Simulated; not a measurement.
# Mo(110) (Im-3m bulk, slab 7 Å thick) with one adsorbed CO in a 2 × 2 cell: what a tunnelling microscope would see

Aim: relax Mo(110) (Im-3m bulk, slab 7 Å thick) with one adsorbed CO in a 2 × 2 cell, then simulate its STM images at several biases, and see how charge moves on adsorption.

The COD entry's cell or inner coordinates are ideal or old and differ from later refinements, so a difference from it is no clean test against experiment.

Program: an electronic-structure code. Level of theory: DFT PBE, scalar-relativistic, plane waves, PAW. These are calculated values, not measurements.

### Step 1. The system as given

It takes space group Cmm2 (No. 35, orthorhombic). Conventional cell: a = 6.284 Å, b = 8.887 Å, c = 27.575 Å, α = 90.00°, β = 90.00°, γ = 90.00°. Mo (site symmetry 2) is surrounded by 6 Mo at 2.72 Å. Mo (site symmetry mm2) is surrounded by 6 Mo at 2.72 Å. Mo (site symmetry m) has 8 Mo at 2.72 Å as nearest neighbours. Mo (site symmetry 2) has 8 Mo at 2.72 Å as nearest neighbours. Around Mo (site symmetry mm2) lie 8 Mo at 2.72 Å. Only part of the 12 independent sites is listed.

As a file:

```
Mo C O
1.0
     5.44210    0.00000    0.00000
    -1.81403    5.13086    0.00000
     0.00000    0.00000   27.57519
Mo C O
16 1 1
Cartesian
  0.9070 1.2827 9.0000
  0.0000 3.8481 9.0000
  3.6281 1.2827 9.0000
  2.7211 3.8481 9.0000
  0.0000 0.0000 11.2217
  -0.9070 2.5654 11.2217
  2.7211 0.0000 11.2217
  1.8140 2.5654 11.2217
  0.9070 1.2827 13.4435
  0.0000 3.8481 13.4435
  3.6281 1.2827 13.4435
  2.7211 3.8481 13.4435
  0.0000 0.0000 15.6652
  -0.9070 2.5654 15.6652
  2.7211 0.0000 15.6652
  1.8140 2.5654 15.6652
  0.0000 3.8481 17.4252
  0.0000 3.8481 18.5752
```

Slab cut from the bulk at the bulk's listed lattice constants, lower half held.

### Step 2. Relaxing the atoms

Contents of input.yaml:

```yaml
crystal:
  lattice:
    - [5.44210364, 0.0, 0.0]
    - [-1.81403454, 5.13086452, 0.0]
    - [0.0, 0.0, 27.5751885522]
  atoms:
    - { symbol: Mo, position: [0.25, 0.25, 0.3263803612] }
    - { symbol: Mo, position: [0.25, 0.75, 0.3263803612] }
    - { symbol: Mo, position: [0.75, 0.25, 0.3263803612] }
    - { symbol: Mo, position: [0.75, 0.75, 0.3263803612] }
    - { symbol: Mo, position: [0.0, 0.0, 0.406950234] }
    - { symbol: Mo, position: [0.0, 0.5, 0.406950234] }
    - { symbol: Mo, position: [0.5, 0.0, 0.406950234] }
    - { symbol: Mo, position: [0.5, 0.5, 0.406950234] }
    - { symbol: Mo, position: [0.25, 0.25, 0.4875201158] }
    - { symbol: Mo, position: [0.25, 0.75, 0.4875201158] }
    - { symbol: Mo, position: [0.75, 0.25, 0.4875201158] }
    - { symbol: Mo, position: [0.75, 0.75, 0.4875201158] }
    - { symbol: Mo, position: [0.0, 0.0, 0.5680899887] }
    - { symbol: Mo, position: [0.0, 0.5, 0.5680899887] }
    - { symbol: Mo, position: [0.5, 0.0, 0.5680899887] }
    - { symbol: Mo, position: [0.5, 0.5, 0.5680899887] }
    - { symbol: C, position: [0.25, 0.75, 0.6319154815] }
    - { symbol: O, position: [0.25, 0.75, 0.6736196388] }
basis:
  ecutwfc: 420.0
  fft_grid_basis: typed
kpoints:
  mp_grid: { grid: [5, 5, 1] }
hamiltonian:
  xc: pbe
  pseudopotentials: { kind: paw }
scf:
  occupations: { method: gaussian, width: 0.1 }
output:
  forces: true
  eigenvalues: true
efield:
  axis: 3
  dipole_correction: true
  ramp_width: 0.04
relax:
  adjacent_minimum: "off"
  f_tol: 0.04
  max_steps: 40
  constraints: [{ sites: [0, 1, 2, 3, 4, 5, 6, 7] }]
```

Command:

```sh
dft run input.yaml --threads 4 --pin off --max-ram 8847MiB --backend cpu --events-out ev --progress --plain --runs-dir out
```

The program printed:

```text
Warning: RAYON_NUM_THREADS=4 ignored (pool sized by the plan → 4); use --threads N
Engine: dft, x86_64-unknown-linux-gnu
Pseudopotentials: kind: paw
Pseudopotential: Mo, paw, valence charge 14, recommended cutoff 420 eV (normal), Mo.paw
Pseudopotential: C, paw, valence charge 4, recommended cutoff 420 eV (normal), C.paw
Pseudopotential: O, paw, valence charge 6, recommended cutoff 420 eV (normal), O.paw
Functional definition: PBE
  parameter kappa = 0.804
  parameter beta = 0.06672455060314922
  exchange = pbe_x(kappa = kappa, mu = beta*pi^2/3)
  correlation = pbe_c(beta = beta)
Crystal: 18 atoms, lattice volume = 769.974 Å³
Basis set: ecut = 420 eV, 15037 PW (Γ), exchange–correlation on 80×80×384 points (8 copies of the dense FFT grid, shifted against one another)
Bands: 141, of which v1, the nominal top of the filled ones, is band 117 counted from 1 (116 counted from 0)
Symmetry: 4 space group operations
Space group: Cmm2 (ITA 35), of the structure as read, at distance tolerance 9.2e-5 Å
k-points: 9 of 25
Non-local potential: Mo, projectors of the file, l = 0: 3, l = 1: 2, l = 2: 2, l = 3: 1
Non-local potential: C, projectors of the file, l = 0: 2, l = 1: 2, l = 2: 1
Non-local potential: O, projectors of the file, l = 0: 2, l = 1: 2, l = 2: 1
PAW form: soft (Blöchl's): semilocal exchange-correlation on the pseudo side does not see the compensation charge
PAW one-centre angular grid: Mo, 590 points (default); XC on 64 Gauss nodes
PAW one-centre angular grid: C, 110 points (default); XC on 64 Gauss nodes
PAW one-centre angular grid: O, 110 points (default); XC on 64 Gauss nodes
Initial density: superposition of atomic densities (neutral atoms: chi_scale 0, normalization atom), corrected by the library's trained network
Initial wavefunctions: pseudopotential atomic-orbital guess
Functional: x = pbe(κ = 0.804, μ = 0.2195149727645171), c = pbe(β = 0.06672455060314922)
SCF iter   1: F=—  HF=-80104.413127 eV  |F-HF|=—  |Δ(HF+E_count)|=         —  Δρ=4.62e-3  dr2=3.27e-1  ethr=1.77e-3  p=-0.153 e·Å  D=-3.59e-2 V/Å  ΔV_dip=0.99 eV  dr2_dipole=2.75e-4  V_vac-E_F(+/−)=5.81/4.82 eV  ⟨swp⟩=9.7  Hψ=6592  notcnv=0
efield: sawtooth ramp at fractional position 0.9800 (placed from the atoms, in the widest stretch of the axis that holds none; the zero of the levels goes with the place), width 0.0400; the density the first Hamiltonian is built on has a dipole p = -0.153 e·Å; the dipole correction subtracts the counter field D = -3.59e-2 V/Å, which shifts the + side's vacuum level by +0.99 eV against the − side's; the planar-averaged density in the ramp window peaks in size at 1.0e-5 e/Å³
preconditioner: auto → LDOS  [metal: Δε(μ)=0.036 eV  Ē_g=4.160 eV  σ=0.100 eV  W_gap=0.20  n_scr=134 (ndim 8)  ℏωp=13.6 eV  f_vac=0.588  D(μ)=14.76/eV (n_scr^D=90)  β→1.0]
SCF iter   2: F=—  HF=-80104.400980 eV  |F-HF|=—  |Δ(HF+E_count)|=   1.21e-2  Δρ=2.11e-3  dr2=8.13e-2  ethr=1.40e-4  p=-0.120 e·Å  D=-2.82e-2 V/Å  ΔV_dip=0.78 eV  dr2_dipole=1.34e-2  V_vac-E_F(+/−)=5.50/4.72 eV  ⟨swp⟩=2.0  Hψ=1980  notcnv=0  defer=15
SCF iter   3: F=—  HF=-80104.395436 eV  |F-HF|=—  |Δ(HF+E_count)|=   5.54e-3  Δρ=1.01e-3  dr2=2.24e-2  ethr=3.48e-5  p=-0.121 e·Å  D=-2.85e-2 V/Å  ΔV_dip=0.79 eV  dr2_dipole=4.63e-4  V_vac-E_F(+/−)=5.51/4.73 eV  ⟨swp⟩=2.0  Hψ=1799  notcnv=0  defer=15
SCF iter   4: F=—  HF=-80104.394558 eV  |F-HF|=—  |Δ(HF+E_count)|=   8.77e-4  Δρ=3.98e-4  dr2=3.18e-3  ethr=9.56e-6  p=-0.118 e·Å  D=-2.77e-2 V/Å  ΔV_dip=0.77 eV  dr2_dipole=8.26e-8  V_vac-E_F(+/−)=5.48/4.71 eV  ⟨swp⟩=3.2  Hψ=2050  notcnv=0  defer=6
SCF iter   5: F=—  HF=-80104.394510 eV  |F-HF|=—  |Δ(HF+E_count)|=   4.80e-5  Δρ=1.17e-4  dr2=2.20e-4  ethr=1.36e-6  p=-0.116 e·Å  D=-2.73e-2 V/Å  ΔV_dip=0.75 eV  dr2_dipole=3.86e-7  V_vac-E_F(+/−)=5.46/4.71 eV  ⟨swp⟩=2.7  Hψ=1788  notcnv=0  defer=1
SCF iter   6: F=—  HF=-80104.394621 eV  |F-HF|=—  |Δ(HF+E_count)|=   1.11e-4  Δρ=5.52e-5  dr2=5.07e-5  ethr=9.39e-8  p=-0.116 e·Å  D=-2.71e-2 V/Å  ΔV_dip=0.75 eV  dr2_dipole=1.80e-6  V_vac-E_F(+/−)=5.45/4.71 eV  ⟨swp⟩=2.9  Hψ=1852  notcnv=0  defer=1
SCF iter   7: F=-80104.394653 eV  HF=-80104.394658 eV  |F-HF|=5.06e-6  |Δ(HF+E_count)|=   3.69e-5  Δρ=2.04e-5  dr2=8.56e-6  ethr=1.71e-8  p=-0.115 e·Å  D=-2.71e-2 V/Å  ΔV_dip=0.75 eV  dr2_dipole=6.45e-7  V_vac-E_F(+/−)=5.45/4.70 eV  ⟨swp⟩=14.1  Hψ=5721  notcnv=0
SCF 1 converged in 7 iterations: F = -80104.394653 eV  dr2 = 8.56e-6
relax step   1: F+E_penalty+E_count = -80104.39465311 eV  Δ(F+E_penalty+E_count) = +0.000e0 eV  max|allowed force component| = 3.993e0 eV/Å  Δτ_max = 0.0000 Å  (7 SCF iters, dr2 threshold 4.00e-5 eV, accepted)
[... 13 lines left out ...]
relax step   2: F+E_penalty+E_count = -80104.63531374 eV  Δ(F+E_penalty+E_count) = -2.407e-1 eV  max|allowed force component| = 2.145e0 eV/Å  Δτ_max = 0.1995 Å  (7 SCF iters, dr2 threshold 1.00e-4 eV, accepted)
[... 9 lines left out ...]
relax step   3: F+E_penalty+E_count = -80104.68770776 eV  Δ(F+E_penalty+E_count) = -5.239e-2 eV  max|allowed force component| = 3.961e-1 eV/Å  Δτ_max = 0.0927 Å  (6 SCF iters, dr2 threshold 1.00e-4 eV, accepted)
[... 8 lines left out ...]
relax step   4: F+E_penalty+E_count = -80104.69554006 eV  Δ(F+E_penalty+E_count) = -7.832e-3 eV  max|allowed force component| = 8.176e-2 eV/Å  Δτ_max = 0.0216 Å  (5 SCF iters, dr2 threshold 9.80e-6 eV, accepted)
[... 9 lines left out ...]
relax step   5: F+E_penalty+E_count = -80104.69583614 eV  Δ(F+E_penalty+E_count) = -2.961e-4 eV  max|allowed force component| = 4.719e-3 eV/Å  Δτ_max = 0.0048 Å  (6 SCF iters, accepted)
SCF converged after 6 iterations
Free energy (F): -80104.695836 eV
Harris-Foulkes:  -80104.695836 eV  (|F-HF|=7.68e-8)
Internal energy: -80104.623810 eV  (E = F + TS)
E sigma→0 (E₀):  -80104.659823 eV
Entropy (-TS):   -0.072026 eV (-4.001 meV/atom)
Fermi energy:    3.628692 eV
Dipole field:    D = -0.040825 V/Å  (p = -0.173718 e·Å, saw-weighted, corrected)
Work function:   Φ+ = 5.8397 eV   Φ− = 4.7139 eV
Levels:          The Fermi level and band energies are counted from a zero that moves with the ramp; work functions are not
--- Per-component energies (eV) ---
  E_band       = -4831.068633
  E_kinetic    = 7297.867316
  E_local      = -369719.316155  (includes V_loc(G=0)·N_el)
  E_nonlocal   = 2366.698564
  E_hartree    = 180690.108146
  E_xc         = -3043.628134
  E_vxc        = -3798.609456  (∫ρ·V_xc dr)
  E_paw        = -51477.990710  (= ΣΔE_a)
  E_vpaw       = -2346.383313  (= ΣTr[D̂ρ^β])
  E_aug_tail   = 0.003094  (compensation charges beyond the density's cutoff)
  E_efield     = 0.003546  (sawtooth field / dipole correction)
  E_vefield    = -11.553065  (∫n·V_field dr)
  E_ewald      = 153781.630522
  E_smearing   = -0.072026  (= −TS)
  E_closure    = 0.000000  (closes the sum)
  Σ components = -80104.695836   (vs F -80104.695836, Δ=0.00e0)
--- Forces (eV/Å), atoms counted from 1 ---
  atom   1  Mo    -0.00000000     0.00000000     0.44884839
  atom   2  Mo    -0.00000000     0.00000000     0.30888396
  atom   3  Mo    -0.00000000     0.00000000     0.32544333
  atom   4  Mo     0.00000000     0.00000000     0.44884839
  atom   5  Mo    -0.01746489     0.01234954    -0.44170218
  atom   6  Mo    -0.01563485    -0.02211102    -0.32264419
  atom   7  Mo     0.01563485     0.02211102    -0.32264419
  atom   8  Mo     0.01746489    -0.01234954    -0.44170218
  atom   9  Mo    -0.00000000    -0.00000000    -0.00319419
  atom  10  Mo     0.00000000     0.00000000     0.00471948
  atom  11  Mo    -0.00000000     0.00000000     0.00176945
  atom  12  Mo     0.00000000     0.00000000    -0.00319419
  atom  13  Mo    -0.00157645     0.00111472    -0.00028471
  atom  14  Mo     0.00072675     0.00102778    -0.00046293
  atom  15  Mo    -0.00072675    -0.00102778    -0.00046293
  atom  16  Mo     0.00157645    -0.00111472    -0.00028471
  atom  17  C      0.00000000    -0.00000000    -0.00040567
  atom  18  O      0.00000000     0.00000000    -0.00141489
  max |Σ_I F_I| component: 1.16e-4 eV/Å
--- Band table (eV; the first three rows and the last of 9) ---
  k-point 0: bands = ["-57.7136", "-57.6019", "-57.5160", "-57.5007", "-57.4985", "-57.4705", "-57.4531", "-57.4091", "-57.3821", "-57.3694", "-57.3093", "-57.2848", "-57.2830", "-57.2476", "-57.1886", "-57.1594", "-32.3729", "-32.3481", "-32.3470", "-32.3225", "-32.3204", "-32.2408", "-32.1949", "-32.0855", "-32.0210", "-31.9872", "-31.9743", "-31.9425", "-31.9091", "-31.8966", "-31.8597", "-31.8354", "-31.7098", "-31.5669", "-31.4993", "-31.4716", "-31.4683", "-31.4407", "-31.4326", "-31.4324", "-31.4317", "-31.3978", "-31.3936", "-31.3856", "-31.3727", "-31.3679", "-31.2254", "-31.2112", "-31.0991", "-31.0926", "-31.0851", "-31.0836", "-31.0824", "-31.0442", "-31.0355", "-31.0233", "-30.9541", "-30.9347", "-30.8942", "-30.8778", "-30.8552", "-30.8455", "-30.7926", "-30.7469", "-18.6441", "-5.9125", "-3.2044", "-2.8058", "-2.4302", "-2.3653", "-1.8823", "-1.5737", "-1.4348", "-1.4333", "-1.3992", "-1.3833", "-1.3306", "-1.3255", "-1.3183", "-1.0150", "-0.6077", "-0.4073", "-0.3813", "-0.3755", "-0.3690", "-0.1673", "-0.0861", "0.3269", "0.3430", "0.3440", "0.3762", "0.4346", "0.6909", "0.7892", "0.7939", "0.8072", "0.8954", "1.4015", "1.6242", "1.6768", "2.0186", "2.0387", "2.1445", "2.1563", "2.5003", "2.6246", "2.7328", "2.7461", "2.7468", "3.0933", "3.6818", "3.7809", "3.9681", "4.0944", "4.1433", "4.5580", "4.5644", "4.5957", "4.5958", "4.7286", "4.7830", "4.9239", "4.9551", "5.1129", "5.1221", "5.1312", "5.1356", "5.1442", "5.2433", "5.2733", "5.3235", "5.3240", "5.3354", "5.3462", "5.3603", "5.4809", "5.5624", "5.8053", "5.8056", "5.9283", "6.1123"]
[... 3 lines left out ...]
--- Relaxed structure (5 steps of the walk, 5 accepted, 0 SCFs on fresh bases) ---
  F+E_penalty+E_count = -80104.69583614 eV   max|allowed force component| = 4.719e-3 eV/Å
  atoms:
    - { symbol: Mo, position: [0.24999999999999997, 0.24999999999999994, 0.32638036119999997] }
    - { symbol: Mo, position: [0.24999999999999997, 0.75, 0.32638036119999997] }
    - { symbol: Mo, position: [0.75, 0.24999999999999994, 0.32638036119999997] }
    - { symbol: Mo, position: [0.7499999999999999, 0.75, 0.32638036119999997] }
    - { symbol: Mo, position: [0.0, 0.0, 0.40695023399999997] }
    - { symbol: Mo, position: [0.0, 0.49999999999999994, 0.40695023399999997] }
    - { symbol: Mo, position: [0.4999999999999999, 1.6155871338926322e-27, 0.40695023399999997] }
    - { symbol: Mo, position: [0.49999999999999994, 0.4999999999999999, 0.40695023399999997] }
    - { symbol: Mo, position: [0.24999999999999997, 0.24999999999999994, 0.48930274644469124] }
    - { symbol: Mo, position: [0.24999999999999997, 0.75, 0.48845931479631793] }
    - { symbol: Mo, position: [0.75, 0.24999999999999994, 0.48759555547487365] }
    - { symbol: Mo, position: [0.7499999999999999, 0.75, 0.48930274644469124] }
    - { symbol: Mo, position: [0.004289934043772094, -0.0042899340437720914, 0.5687820075076055] }
    - { symbol: Mo, position: [-0.005904413080785764, 0.4940955869192142, 0.5676905445753869] }
    - { symbol: Mo, position: [0.5059044130807856, 0.005904413080785761, 0.5676905445753869] }
    - { symbol: Mo, position: [0.4957100659562279, 0.5042899340437721, 0.5687820075076055] }
    - { symbol: C, position: [0.24999999999999997, 0.75, 0.621703177792955] }
    - { symbol: O, position: [0.24999999999999997, 0.75, 0.6652513773741228] }
```

It took 67 s on 4 threads of Intel Xeon 6975P-C (Granite Rapids), shared host; peak memory 2.6 GiB.

The steps of the relaxation:

```csv
step,energy from step 1 (eV/cell),largest force component (eV/Å)
1,0.0000,3.9928
2,-0.2407,2.1453
3,-0.2931,0.3961
4,-0.3009,0.0818
5,-0.3012,0.0047
```

Step 1 is the start.

A dipole layer in the vacuum cancels the field that periodic copies would set up if the slab's two faces differ.

Atoms 1, 2, 3, 4, 5, 6, 7, 8, counted from 1, stay fixed.

From the log: work function 5.84 eV (top face), 4.71 eV (bottom face); dipole along +c -0.174 e·Å per cell.

(Part 1 of 4 ends here.)
